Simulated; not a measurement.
# Co3W: convergence and cost, part 3 of 4

The task, for Co3W: sweep the smearing width on a coarse mesh.

DFT PBE, scalar-relativistic, plane waves, PAW.

## (5) Smearing width on a coarse mesh: Gaussian 0.1 eV

input.yaml

```yaml
crystal:
  lattice:
    - [5.1199999708, 0.0, 0.0]
    - [-2.5599999854, 4.4340500421, 0.0]
    - [0.0, 0.0, 4.12]
  atoms:
    - { symbol: Co, position: [0.833, 0.666, 0.25], spin: 0.44 }
    - { symbol: Co, position: [0.167, 0.833, 0.75], spin: 0.44 }
    - { symbol: Co, position: [0.334, 0.167, 0.25], spin: 0.44 }
    - { symbol: Co, position: [0.167, 0.334, 0.75], spin: 0.44 }
    - { symbol: Co, position: [0.833, 0.167, 0.25], spin: 0.44 }
    - { symbol: Co, position: [0.666, 0.833, 0.75], spin: 0.44 }
    - { symbol: W, position: [0.3333333333, 0.6666666667, 0.25], spin: -0.15 }
    - { symbol: W, position: [0.6666666667, 0.3333333333, 0.75], spin: -0.15 }
basis:
  ecutwfc: 420
kpoints:
  mp_grid: { grid: [6, 6, 5] }
hamiltonian:
  xc: pbe
scf:
  occupations: { method: gaussian, width: 0.1 }
output:
  forces: true
  stress: true
  eigenvalues: true
  populations: true
magnetization:
  spin_polarized: true
```

On the command line:

```bash
$ dft run input.yaml --threads 2 --pin off --max-ram 5120MiB --backend cpu --events-out ev --progress --plain --runs-dir out
```

What it wrote:

```text
Warning: RAYON_NUM_THREADS=2 ignored (pool sized by the plan → 2); use --threads N
Engine: dft, x86_64-unknown-linux-gnu
Pseudopotentials: kind: paw
Pseudopotential: Co, paw, valence charge 17, recommended cutoff 420 eV (normal), Co.paw
Pseudopotential: W, paw, valence charge 14, recommended cutoff 420 eV (normal), W.paw
Functional definition: PBE
  parameter kappa = 0.804
  parameter beta = 0.06672455060314922
  exchange = pbe_x(kappa = kappa, mu = beta*pi^2/3)
  correlation = pbe_c(beta = beta)
Crystal: 8 atoms, lattice volume = 93.534 Å³
Basis set: ecut = 420 eV, 1843 PW (Γ), exchange–correlation on 72×72×60 points (8 copies of the dense FFT grid, shifted against one another)
Bands: 80, of which v1, the nominal top of the filled ones, is band 65 counted from 1 (64 counted from 0)
Symmetry: 24 space group operations
Space group: P63/mmc (ITA 194), of the structure as read, at distance tolerance 4.5e-5 Å
Magnetic group: BNS 194.263 (UNI 1493), of the structure as read, at distance tolerance 4.5e-5 Å
k-points: 21 of 180
Non-local potential: Co, projectors of the file, l = 0: 3, l = 1: 2, l = 2: 3, l = 3: 1
Non-local potential: W, projectors of the file, l = 0: 3, l = 1: 2, l = 2: 2, l = 3: 1
PAW form: soft (Blöchl's): semilocal exchange-correlation on the pseudo side does not see the compensation charge
PAW one-centre angular grid: Co, 590 points (default); XC on 64 Gauss nodes
PAW one-centre angular grid: W, 590 points (default); XC on 64 Gauss nodes
Initial density: superposition of atomic densities (chi_scale 0.1, normalization cell)
Starting moments: Σ|m| = 2.94 μB on 8 of 8 sites
Initial wavefunctions: pseudopotential atomic-orbital guess
Functional: x = pbe(κ = 0.804, μ = 0.2195149727645171), c = pbe(β = 0.06672455060314922)
SCF iter   1: F=—  HF=-51524.633216 eV  |F-HF|=—  |Δ(HF+E_count)|=         —  Δρ=8.86e-2 (↑8.86e-2 ↓3.87e-2)  dr2=7.91e0  dr2_m=8.48e-1  M=0.647 μB ∫|m|=1.087 μB  β_m=0.30  ethr=3.10e-3  ⟨swp⟩=5.1  Hψ=9771  notcnv=0  defer=13
Mixer restart at iter 1: flushing history
preconditioner: auto → Kerker (q_TF=auto, 2.882 Å⁻¹)  [metal: Δε(μ)=0.005 eV  Ē_g=5.332 eV  σ=0.100 eV  W_gap=0.03  n_scr=32 (ndim 8)  ℏωp=31.2 eV  f_vac=0.000  D(μ)=7.44/eV (n_scr^D=82)]
spin=Collinear: Kerker preconditioning applied to the charge; magnetization (m = ρ↑ − ρ↓) channel mixes plain (no charge-response kernel on spin).
SCF iter   2: F=—  HF=-51521.870904 eV  |F-HF|=—  |Δ(HF+E_count)|=    2.76e0  Δρ=2.48e-2 (↑2.48e-2 ↓2.45e-2)  dr2=1.94e0  dr2_m=1.08e-1  M=1.085 μB ∫|m|=1.641 μB  β_m=0.35  ethr=3.10e-3  ⟨swp⟩=2.0  Hψ=5396  notcnv=0  defer=262
SCF iter   3: F=—  HF=-51524.021282 eV  |F-HF|=—  |Δ(HF+E_count)|=    2.15e0  Δρ=1.87e-2 (↑1.80e-2 ↓1.87e-2)  dr2=1.68e0  dr2_m=8.77e-3  M=1.384 μB ∫|m|=2.061 μB  β_m=0.67  ethr=1.49e-3  ⟨swp⟩=2.0  Hψ=3717  notcnv=0  defer=262
SCF iter   4: F=—  HF=-51527.085042 eV  |F-HF|=—  |Δ(HF+E_count)|=    3.06e0  Δρ=2.63e-2 (↑2.63e-2 ↓1.18e-2)  dr2=1.40e0  dr2_m=5.18e-2  M=1.768 μB ∫|m|=2.721 μB  β_m=0.82  ethr=1.29e-3  ⟨swp⟩=3.0  Hψ=5676  notcnv=0  defer=262
SCF iter   5: F=—  HF=-51527.098252 eV  |F-HF|=—  |Δ(HF+E_count)|=   1.32e-2  Δρ=9.44e-3 (↑7.21e-3 ↓9.44e-3)  dr2=1.43e-1  dr2_m=1.20e-3  M=1.810 μB ∫|m|=2.880 μB  β_m=0.87  ethr=1.08e-3  ⟨swp⟩=2.8  Hψ=5730  notcnv=0  defer=231
SCF iter   6: F=—  HF=-51527.172622 eV  |F-HF|=—  |Δ(HF+E_count)|=   7.44e-2  Δρ=7.21e-3 (↑5.25e-3 ↓7.21e-3)  dr2=1.02e-1  dr2_m=8.94e-4  M=1.827 μB ∫|m|=2.903 μB  β_m=0.93  ethr=1.10e-4  ⟨swp⟩=2.0  Hψ=4138  notcnv=0  defer=231
SCF iter   7: F=—  HF=-51527.179464 eV  |F-HF|=—  |Δ(HF+E_count)|=   6.84e-3  Δρ=1.61e-3 (↑1.61e-3 ↓4.79e-4)  dr2=9.42e-4  dr2_m=8.62e-4  M=1.832 μB ∫|m|=2.925 μB  β_m=0.97  ethr=7.84e-5  ⟨swp⟩=2.0  Hψ=5119  notcnv=0  defer=231
SCF iter   8: F=—  HF=-51527.179458 eV  |F-HF|=—  |Δ(HF+E_count)|=   6.09e-6  Δρ=5.50e-4 (↑4.94e-4 ↓5.50e-4)  dr2=3.74e-5  dr2_m=2.29e-4  M=1.835 μB ∫|m|=2.941 μB  β_m=0.98  ethr=7.25e-7  ⟨swp⟩=2.0  Hψ=4578  notcnv=0  defer=231
SCF iter   9: F=—  HF=-51527.179442 eV  |F-HF|=—  |Δ(HF+E_count)|=   1.60e-5  Δρ=1.67e-4 (↑7.57e-5 ↓1.67e-4)  dr2=2.99e-5  dr2_m=2.64e-6  M=1.838 μB ∫|m|=2.953 μB  β_m=0.99  ethr=2.88e-8  ⟨swp⟩=2.0  Hψ=5065  notcnv=0  defer=231
SCF iter  10: F=—  HF=-51527.179443 eV  |F-HF|=—  |Δ(HF+E_count)|=   1.16e-6  Δρ=4.11e-5 (↑4.11e-5 ↓3.52e-5)  dr2=4.49e-6  dr2_m=1.44e-8  M=1.838 μB ∫|m|=2.955 μB  β_m=1.00  ethr=2.30e-8  ⟨swp⟩=2.0  Hψ=4577  notcnv=0  defer=231
SCF iter  11: F=—  HF=-51527.179444 eV  |F-HF|=—  |Δ(HF+E_count)|=   7.67e-7  Δρ=2.02e-5 (↑1.33e-5 ↓2.02e-5)  dr2=1.23e-6  dr2_m=1.16e-8  M=1.838 μB ∫|m|=2.955 μB  β_m=1.00  ethr=3.45e-9  ⟨swp⟩=2.1  Hψ=4311  notcnv=0  defer=231
SCF iter  12: F=—  HF=-51527.179444 eV  |F-HF|=—  |Δ(HF+E_count)|=   6.17e-8  Δρ=1.00e-6 (↑8.99e-7 ↓1.00e-6)  dr2=1.49e-9  dr2_m=2.19e-11  M=1.839 μB ∫|m|=2.955 μB  β_m=0.97  ethr=9.49e-10  ⟨swp⟩=2.0  Hψ=4659  notcnv=0  defer=231
SCF iter  13: F=-51527.179444 eV  HF=-51527.179444 eV  |F-HF|=5.40e-9  |Δ(HF+E_count)|=   4.39e-9  Δρ=1.40e-6 (↑1.22e-6 ↓1.40e-6)  dr2=5.92e-9  dr2_m=1.06e-11  M=1.839 μB ∫|m|=2.955 μB  ethr=1.14e-12  ⟨swp⟩=7.8  Hψ=11954  notcnv=0
SCF 1 converged in 13 iterations: F = -51527.179444 eV  dr2 = 5.92e-9
SCF converged after 13 iterations
Magnetization: 1.8385 μB (65.9193 up, 64.0807 down)
Absolute magnetization: 2.9562 μB (∫|ρ↑−ρ↓|, with the PAW one-centre terms)
Spin contamination: 0.0633 ħ² per cell (⟨S²⟩ above its minimum at these occupations)
Per-site moments (μB) at R_I (Å): [(0.3951102946967198, 1.0451323825841738), (0.3951102946967196, 1.0451323825841738), (0.3951102946967196, 1.0451323825841738), (0.3951102946967193, 1.0451323825841738), (0.39511029469671993, 1.0451323825841738), (0.3951102946967198, 1.0451323825841738), (-0.13487567644806742, 1.0451323825841738), (-0.1348756764480673, 1.0451323825841738)]
Free energy (F): -51527.179444 eV
Harris-Foulkes:  -51527.179444 eV  (|F-HF|=5.40e-9)
Internal energy: -51527.154576 eV  (E = F + TS)
E sigma→0 (E₀):  -51527.167010 eV
Entropy (-TS):   -0.024868 eV (-3.109 meV/atom)
Fermi energy:    20.681450 eV
--- Per-component energies (eV) ---
  E_band       = -1476.094110
  E_kinetic    = 3636.231422
  E_local      = -18584.216603  (includes V_loc(G=0)·N_el)
  E_nonlocal   = 2715.257296
  E_hartree    = 7824.726787
  E_xc         = -1492.802376
  E_vxc        = -1715.453110  (∫ρ·V_xc dr)
  E_paw        = -26211.748925  (= ΣΔE_a)
  E_vpaw       = -3177.356248  (= ΣTr[D̂ρ^β])
  E_aug_tail   = 0.000324  (compensation charges beyond the density's cutoff)
  E_ewald      = -19414.602501
  E_smearing   = -0.024868  (= −TS)
  E_closure    = -0.000000  (closes the sum)
  Σ components = -51527.179444   (vs F -51527.179444, Δ=0.00e0)
--- Forces (eV/Å), atoms counted from 1 ---
  atom   1  Co     0.00000000     0.74521877     0.00000000
  atom   2  Co    -0.64537838     0.37260938     0.00000000
  atom   3  Co    -0.64537838    -0.37260938    -0.00000000
  atom   4  Co     0.00000000    -0.74521877    -0.00000000
  atom   5  Co     0.64537838    -0.37260938    -0.00000000
  atom   6  Co     0.64537838     0.37260938     0.00000000
  atom   7  W      0.00000000    -0.00000000     0.00000000
  atom   8  W     -0.00000000     0.00000000    -0.00000000
  max |Σ_I F_I| component: 1.67e-16 eV/Å
--- Stress (GPa, compression-positive) ---
       -1.264565       0.000000       0.000000
       -0.000000      -1.264565       0.000000
        0.000000       0.000000      -2.828137
  P = ⅓ Tr σ = -1.7858 GPa (-17.858 kbar)
--- Band table (eV; the first three rows and the last of 42) ---
  k-point 0 ↑: bands = ["-74.5278", "-74.5013", "-74.5013", "-74.4989", "-74.4872", "-74.4872", "-53.4562", "-53.4526", "-37.8753", "-37.8700", "-37.8675", "-37.8675", "-37.8451", "-37.8451", "-37.8296", "-37.8096", "-37.8089", "-37.8089", "-37.7453", "-37.7225", "-37.7225", "-37.6964", "-37.6900", "-37.6900", "-37.6858", "-37.6858", "-17.7278", "-17.7278", "-17.6859", "-17.6850", "-17.6850", "-17.6444", "11.3997", "15.2501", "15.7858", "15.7858", "15.8062", "15.8062", "16.0087", "16.0087", "16.2398", "16.2409", "17.1355", "18.3852", "18.4303", "18.6671", "18.6671", "18.7007", "18.7007", "18.7460", "18.7460", "18.8673", "18.8880", "18.8880", "19.0485", "19.1501", "19.1501", "19.1809", "19.1809", "19.5915", "19.5915", "19.5916", "20.5134", "20.5855", "20.6585", "20.9098", "21.7186", "21.7186", "21.9171", "21.9171", "21.9785", "21.9785", "22.7569", "22.7569", "24.4125", "24.4125", "25.1856", "25.5579", "26.0657", "26.0657"]
  k-point 1 ↑: bands = ["-74.5251", "-74.5017", "-74.5000", "-74.5000", "-74.4886", "-74.4886", "-53.4559", "-53.4530", "-37.8801", "-37.8801", "-37.8697", "-37.8690", "-37.8565", "-37.8565", "-37.8225", "-37.8035", "-37.7857", "-37.7857", "-37.7515", "-37.7212", "-37.7212", "-37.7097", "-37.6900", "-37.6900", "-37.6865", "-37.6865", "-17.7229", "-17.7229", "-17.6882", "-17.6882", "-17.6859", "-17.6525", "11.8397", "15.1960", "15.2400", "15.2400", "15.7978", "15.7978", "16.0859", "16.4349", "16.8875", "16.8875", "17.5172", "17.5522", "17.5522", "17.5627", "18.5953", "18.6612", "18.6747", "18.6747", "18.9390", "18.9390", "19.0303", "19.0303", "19.1259", "19.1259", "19.5145", "19.8073", "19.8073", "19.9255", "20.1092", "20.1092", "20.2696", "20.2995", "20.5539", "20.6474", "21.6793", "21.6793", "21.9389", "21.9389", "22.1273", "22.1273", "22.2516", "22.2516", "23.8768", "23.8768", "24.6211", "25.7548", "25.8391", "25.8391"]
  k-point 2 ↑: bands = ["-74.5179", "-74.5089", "-74.4965", "-74.4965", "-74.4921", "-74.4921", "-53.4550", "-53.4539", "-37.8879", "-37.8879", "-37.8772", "-37.8772", "-37.8680", "-37.8655", "-37.7910", "-37.7874", "-37.7676", "-37.7503", "-37.7503", "-37.7457", "-37.7271", "-37.7271", "-37.6897", "-37.6897", "-37.6882", "-37.6882", "-17.7106", "-17.7106", "-17.6973", "-17.6973", "-17.6822", "-17.6695", "13.0383", "14.4980", "15.1299", "15.1299", "15.4835", "15.4835", "16.1123", "16.5449", "17.1709", "17.2305", "17.2305", "17.4056", "17.4056", "17.6497", "18.4059", "18.5092", "18.6561", "18.6561", "18.8014", "18.8014", "19.0565", "19.5038", "19.5038", "19.5957", "19.5957", "19.6994", "19.9760", "19.9760", "20.4770", "20.4770", "20.5814", "20.6076", "20.6181", "21.4161", "21.4161", "21.4514", "21.4514", "21.7140", "22.0389", "22.0389", "22.3053", "22.3053", "23.2265", "23.6901", "23.6901", "24.4275", "24.9369", "24.9369"]
  k-point 20 ↓: bands = ["-74.0206", "-74.0174", "-74.0174", "-74.0116", "-74.0064", "-74.0064", "-53.5280", "-53.5280", "-37.4044", "-37.4044", "-37.3828", "-37.3828", "-37.3641", "-37.3559", "-37.3297", "-37.3184", "-37.2922", "-37.2922", "-37.2769", "-37.2769", "-37.2627", "-37.2627", "-37.2507", "-37.2487", "-37.2014", "-37.2014", "-17.8272", "-17.8272", "-17.8233", "-17.8050", "-17.7554", "-17.7554", "15.0295", "15.0295", "15.2982", "16.1084", "16.2635", "16.2635", "17.1531", "17.1756", "17.3883", "17.3883", "17.6610", "17.6610", "17.9504", "18.0671", "18.0671", "18.2442", "18.4908", "18.4908", "18.6199", "18.6199", "18.7152", "18.8659", "18.8659", "18.9167", "19.5849", "19.6427", "19.6427", "19.8974", "19.9487", "19.9705", "19.9705", "20.2380", "20.8813", "20.8813", "21.3633", "21.3633", "21.7720", "21.7720", "22.0122", "22.1134", "22.6784", "22.6784", "22.8045", "23.5857", "23.5857", "24.2478", "28.0644", "28.0644"]
--- Löwdin populations: 8 sites ---
  site symbol       q [e]    m [muB]
     0     Co     16.7706     0.3981
     1     Co     16.7706     0.3981
     2     Co     16.7706     0.3981
     3     Co     16.7706     0.3981
     4     Co     16.7706     0.3981
     5     Co     16.7706     0.3981
     6      W     13.9402    -0.2202
     7      W     13.9402    -0.2202
  spilling = 0.011506 (of n_electrons = 130.000000)
```

Run time: 48 s. Hardware: 2 threads of AMD EPYC (Zen 3), shared host; peak memory 0.65 GiB.

Read-out: -6440.8959 eV/atom at zero smearing, pressure -1.79 GPa, largest force 0.745 eV/Å and no gap on the mesh. Site moments in spheres: Co +0.40 (×6), W -0.13 (×2) μB; cell moment 1.84 μB.

(Part 3 of 4 ends here.)
